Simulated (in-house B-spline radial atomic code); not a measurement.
# Ra⁵⁸⁺: excited configurations

How much energy does it take to promote electrons of Ra⁵⁸⁺ to other shells? Each configuration is solved by itself and compared with the reference.

Program: in-house B-spline radial atomic code version 1. Level of theory: Dirac-Hartree-Fock, average of configuration, Fermi nucleus, basis-set limit. These are calculated values, not measurements, unless marked.

## 1. Starting point

| Quantity | Value |
| --- | --- |
| element | radium (Z = 88) |
| charge | +58 |
| electrons | 30 |
| configuration | [Ar] 3d10 4s2 |
| Hamiltonian | Dirac-Coulomb |
| nucleus | Fermi, rms radius 5.721 fm |

The outer shells:

[Ar] 3d10 4s2
```
[Ar] core
3d [↑↓][↑↓][↑↓][↑↓][↑↓]
4s [↑↓]
```

Settings of the run:

```ini
Z = 88
electrons = 30.0
configuration = [Ar] 3d10 4s2
hamiltonian = dirac
method = hf
spin_polarised = False
nucleus = fermi
rms_radius = 5.7211
mass_number = 226
atomic_mass = 226.025408186
speed_of_light = 137.035999084
```

The reference is known from an earlier run: -22262.182445 hartree in all. Up to eight levels, counted from the top:

| orbital | occupation | energy (eV) | <r> (bohr) |
| --- | --- | --- | --- |
| 2p1/2 | 2 | -22057.3 | 0.04916 |
| 2p3/2 | 4 | -18962.8 | 0.05874 |
| 3s1/2 | 2 | -8102.54 | 0.1539 |
| 3p1/2 | 2 | -7776.46 | 0.1450 |
| 3p3/2 | 4 | -7031.81 | 0.1609 |
| 3d3/2 | 4 | -6536.40 | 0.1388 |
| 3d5/2 | 6 | -6381.06 | 0.1437 |
| 4s1/2 | 2 | -3966.56 | 0.3052 |

## 2. [Ne] 3s2 3p5 3d10 4s2 7g1

Settings: those of step 1 with these lines changed.

```diff
@@ -2,3 +2,3 @@
 electrons = 30.0
-configuration = [Ar] 3d10 4s2
+configuration = [Ne] 3s2 3p5 3d10 4s2 7g1
 hamiltonian = dirac
```

The program writes no log. Results of the run, from its result record (rounded, main fields):

```text
{
  "status": "converged",
  "iterations": 8,
  "energy [hartree]": {"total": -22030.6804533, "kinetic": 26812.4307837, "nuclear": -52080.4848696, "coulomb": 3526.27923421, "exact_exchange": -288.905601614},
  "breit [hartree]": {"gaunt": 32.80195, "retardation": -3.308508, "frequency_dependence": -0.751134},
  "qed [hartree]": {"self_energy": 27.95014, "uehling": -6.549224, "wichmann_kroll": 0.3304792},
  "recoil [hartree]": 0.03369511,
  "total_with_corrections [hartree]": -21980.1730572,
  "orbitals [hartree, bohr; first row names the columns]": [
    ["name", "occ", "eps", "<r>"],
    ["1s1/2", 2.0, -3980.3099, 0.014561],
    ["2s1/2", 2.0, -843.30871, 0.060245],
    ["2p1/2", 2.0, -816.44164, 0.049156],
    ["2p3/2", 4.0, -702.5251, 0.058741],
    ["3s1/2", 2.0, -301.47916, 0.15346],
    ["3p1/2", 1.6667, -290.00441, 0.14441],
    ["3p3/2", 3.3333, -262.44048, 0.16012],
    ["3d3/2", 4.0, -244.44621, 0.13811],
    ["3d5/2", 6.0, -238.68496, 0.14286],
    ["4s1/2", 2.0, -148.09631, 0.30313],
    ["7g7/2", 0.44444, -35.927079, 1.0596],
    ["7g9/2", 0.55556, -35.875128, 1.0616]
  ],
  "sum_r [bohr^k]": {"-1": 591.927, "1": 4.640772, "2": 1.937804},
  "energy_minus_base [hartree]": 231.501991,
  "energy_minus_base_with_corrections [hartree]": 230.990208
}
```

It took 0.57 s on 1 thread, shared host.

energy_minus_base is the energy less that of the reference run.

## 3. [Ne] 3s2 3p5 3d10 4s2 8p1

Settings: those of step 2 with these lines changed.

```diff
@@ -2,3 +2,3 @@
 electrons = 30.0
-configuration = [Ne] 3s2 3p5 3d10 4s2 7g1
+configuration = [Ne] 3s2 3p5 3d10 4s2 8p1
 hamiltonian = dirac
```

Main fields:

```text
{
  "status": "converged",
  "iterations": 8,
  "energy [hartree]": {"total": -22024.9067566, "kinetic": 26808.1626988, "nuclear": -52062.0994841, "coulomb": 3517.97875156, "exact_exchange": -288.948722909},
  "breit [hartree]": {"gaunt": 32.82113, "retardation": -3.311683, "frequency_dependence": -0.751923},
  "qed [hartree]": {"self_energy": 27.95225, "uehling": -6.549381, "wichmann_kroll": 0.3304898},
  "recoil [hartree]": 0.03365832,
  "total_with_corrections [hartree]": -21974.382215,
  "orbitals [hartree, bohr; first row names the columns]": [
    ["name", "occ", "eps", "<r>"],
    ["1s1/2", 2.0, -3980.5321, 0.014561],
    ["2s1/2", 2.0, -843.57518, 0.060246],
    ["2p1/2", 2.0, -816.70065, 0.049158],
    ["2p3/2", 4.0, -702.7917, 0.058742],
    ["3s1/2", 2.0, -301.78702, 0.15346],
    ["3p1/2", 1.6667, -290.31046, 0.14441],
    ["3p3/2", 3.3333, -262.74961, 0.16012],
    ["3d3/2", 4.0, -244.74846, 0.13812],
    ["3d5/2", 6.0, -238.98861, 0.14287],
    ["4s1/2", 2.0, -148.3936, 0.30307],
    ["8p1/2", 0.33333, -30.769848, 1.4218],
    ["8p3/2", 0.66667, -29.80185, 1.4686]
  ],
  "sum_r [bohr^k]": {"-1": 591.7181, "1": 5.033135, "2": 3.022424},
  "energy_minus_base [hartree]": 237.275688,
  "energy_minus_base_with_corrections [hartree]": 236.78105
}
```

Wall time 0.47 s (1 thread, shared host).

## 4. [Ar] 3d10 4s1 8g1

Settings: those of step 3 with these lines changed.

```diff
@@ -2,3 +2,3 @@
 electrons = 30.0
-configuration = [Ne] 3s2 3p5 3d10 4s2 8p1
+configuration = [Ar] 3d10 4s1 8g1
 hamiltonian = dirac
```

Main fields:

```text
{
  "status": "converged",
  "iterations": 8,
  "energy [hartree]": {"total": -22143.8512009, "kinetic": 26928.1663578, "nuclear": -52364.1214701, "coulomb": 3588.73541316, "exact_exchange": -296.631501702},
  "breit [hartree]": {"gaunt": 33.20817, "retardation": -3.365853, "frequency_dependence": -0.7744592},
  "qed [hartree]": {"self_energy": 27.85293, "uehling": -6.517889, "wichmann_kroll": 0.3290568},
  "recoil [hartree]": 0.03353906,
  "total_with_corrections [hartree]": -22093.0857093,
  "orbitals [hartree, bohr; first row names the columns]": [
    ["name", "occ", "eps", "<r>"],
    ["1s1/2", 2.0, -3976.8012, 0.014562],
    ["2s1/2", 2.0, -840.56544, 0.060283],
    ["2p1/2", 2.0, -813.6645, 0.049147],
    ["2p3/2", 4.0, -699.87578, 0.058727],
    ["3s1/2", 2.0, -300.22405, 0.15396],
    ["3p1/2", 2.0, -288.36825, 0.14486],
    ["3p3/2", 4.0, -260.93742, 0.16066],
    ["3d3/2", 4.0, -242.83946, 0.13865],
    ["3d5/2", 6.0, -237.11095, 0.14344],
    ["4s1/2", 1.0, -147.79876, 0.30402],
    ["8g7/2", 0.44444, -27.44428, 1.4405],
    ["8g9/2", 0.55556, -27.410069, 1.4426]
  ],
  "sum_r [bohr^k]": {"-1": 595.1496, "1": 4.884105, "2": 2.942661},
  "energy_minus_base [hartree]": 118.331244,
  "energy_minus_base_with_corrections [hartree]": 118.077556
}
```

Run time: 0.57 s. Hardware: 1 thread, shared host.

## 5. [Ar] 3d9 4s2 5f1

Settings: those of step 4 with these lines changed.

```diff
@@ -2,3 +2,3 @@
 electrons = 30.0
-configuration = [Ar] 3d10 4s1 8g1
+configuration = [Ar] 3d9 4s2 5f1
 hamiltonian = dirac
```

Main fields:

```text
{
  "status": "converged",
  "iterations": 8,
  "energy [hartree]": {"total": -22098.2892145, "kinetic": 26914.4905044, "nuclear": -52276.5535375, "coulomb": 3554.2911303, "exact_exchange": -290.517311725},
  "breit [hartree]": {"gaunt": 33.08451, "retardation": -3.350571, "frequency_dependence": -0.7716859},
  "qed [hartree]": {"self_energy": 28.00597, "uehling": -6.553982, "wichmann_kroll": 0.3307942},
  "recoil [hartree]": 0.03376832,
  "total_with_corrections [hartree]": -22047.5104111,
  "orbitals [hartree, bohr; first row names the columns]": [
    ["name", "occ", "eps", "<r>"],
    ["1s1/2", 2.0, -3978.4651, 0.014563],
    ["2s1/2", 2.0, -842.40273, 0.060254],
    ["2p1/2", 2.0, -815.45475, 0.049129],
    ["2p3/2", 4.0, -701.62987, 0.058694],
    ["3s1/2", 2.0, -300.89643, 0.15342],
    ["3p1/2", 2.0, -289.00286, 0.14444],
    ["3p3/2", 4.0, -261.39842, 0.16018],
    ["3d3/2", 3.6, -243.77355, 0.13806],
    ["3d5/2", 5.4, -237.99403, 0.14281],
    ["4s1/2", 2.0, -147.24189, 0.30334],
    ["5f5/2", 0.42857, -72.907806, 0.50289],
    ["5f7/2", 0.57143, -72.583152, 0.50602]
  ],
  "sum_r [bohr^k]": {"-1": 594.1551, "1": 4.098643, "2": 0.95884},
  "energy_minus_base [hartree]": 163.89323,
  "energy_minus_base_with_corrections [hartree]": 163.652854
}
```

It took 0.53 s on 1 thread, shared host.

## 6. Run with [Ar] 3d9 4s2 4f1

Settings: those of step 5 with these lines changed.

```diff
@@ -2,3 +2,3 @@
 electrons = 30.0
-configuration = [Ar] 3d9 4s2 5f1
+configuration = [Ar] 3d9 4s2 4f1
 hamiltonian = dirac
```

Main fields:

```text
{
  "status": "converged",
  "iterations": 8,
  "energy [hartree]": {"total": -22140.3584289, "kinetic": 26955.9225349, "nuclear": -52399.0842358, "coulomb": 3594.18647234, "exact_exchange": -291.383200355},
  "breit [hartree]": {"gaunt": 33.10609, "retardation": -3.356221, "frequency_dependence": -0.7715314},
  "qed [hartree]": {"self_energy": 28.00249, "uehling": -6.553294, "wichmann_kroll": 0.3307606},
  "recoil [hartree]": 0.03371679,
  "total_with_corrections [hartree]": -22089.566408,
  "orbitals [hartree, bohr; first row names the columns]": [
    ["name", "occ", "eps", "<r>"],
    ["1s1/2", 2.0, -3977.0577, 0.014563],
    ["2s1/2", 2.0, -840.97095, 0.060254],
    ["2p1/2", 2.0, -814.02862, 0.049129],
    ["2p3/2", 4.0, -700.19943, 0.058694],
    ["3s1/2", 2.0, -299.53477, 0.1535],
    ["3p1/2", 2.0, -287.63356, 0.14452],
    ["3p3/2", 4.0, -260.06321, 0.16031],
    ["3d3/2", 3.6, -242.40764, 0.13817],
    ["3d5/2", 5.4, -236.635, 0.14294],
    ["4s1/2", 2.0, -146.37597, 0.30417],
    ["4f5/2", 0.42857, -115.14722, 0.27848],
    ["4f7/2", 0.57143, -114.5481, 0.28107]
  ],
  "sum_r [bohr^k]": {"-1": 595.5475, "1": 3.87755, "2": 0.7585877},
  "energy_minus_base [hartree]": 121.824016,
  "energy_minus_base_with_corrections [hartree]": 121.596857
}
```

It took 0.51 s on 1 thread, shared host.

## 7. Energies above the reference

| net move | configuration | energy above the reference (eV) | with Breit, QED, recoil (eV) | largest <r> (bohr) |
| --- | --- | --- | --- | --- |
| 4s → 8g | [Ar] 3d10 4s1 8g1 | 3219.96 | 3213.05 | 1.44 |
| 3d → 4f | [Ar] 3d9 4s2 4f1 | 3315.00 | 3308.82 | 0.304 |
| 3d → 5f | [Ar] 3d9 4s2 5f1 | 4459.76 | 4453.22 | 0.506 |
| 3p → 7g | [Ne] 3s2 3p5 3d10 4s2 7g1 | 6299.49 | 6285.56 | 1.06 |
| 3p → 8p | [Ne] 3s2 3p5 3d10 4s2 8p1 | 6456.60 | 6443.14 | 1.47 |

Quantum defects of the promoted electron, δ = n − ζ/√(−2ε) with ζ = 59 and ε its orbital energy in hartree:

| promotion | δ |
| --- | --- |
| 4s → 8g | 0.034 |
| 3d → 5f | 0.108 |
| 3p → 7g | 0.037 |
| 3p → 8p | 0.399 |

What this shows: At the bottom stands 4s → 8g (3219.96 eV), at the top 3p → 8p (6456.60 eV). Koopmans' estimate of the ionisation threshold is 3966.56 eV; 3 configurations exceed it by over 2 % and could autoionise. Of those tabulated, the defect is largest for 8p (0.40) and least for 8g (0.03); at this charge much of the defect is relativistic. Two partly filled shells share a symmetry and can mix in the average, which may lower the energy, for: 3p → 8p. These are averages over configurations, without correlation, not spectroscopic levels.
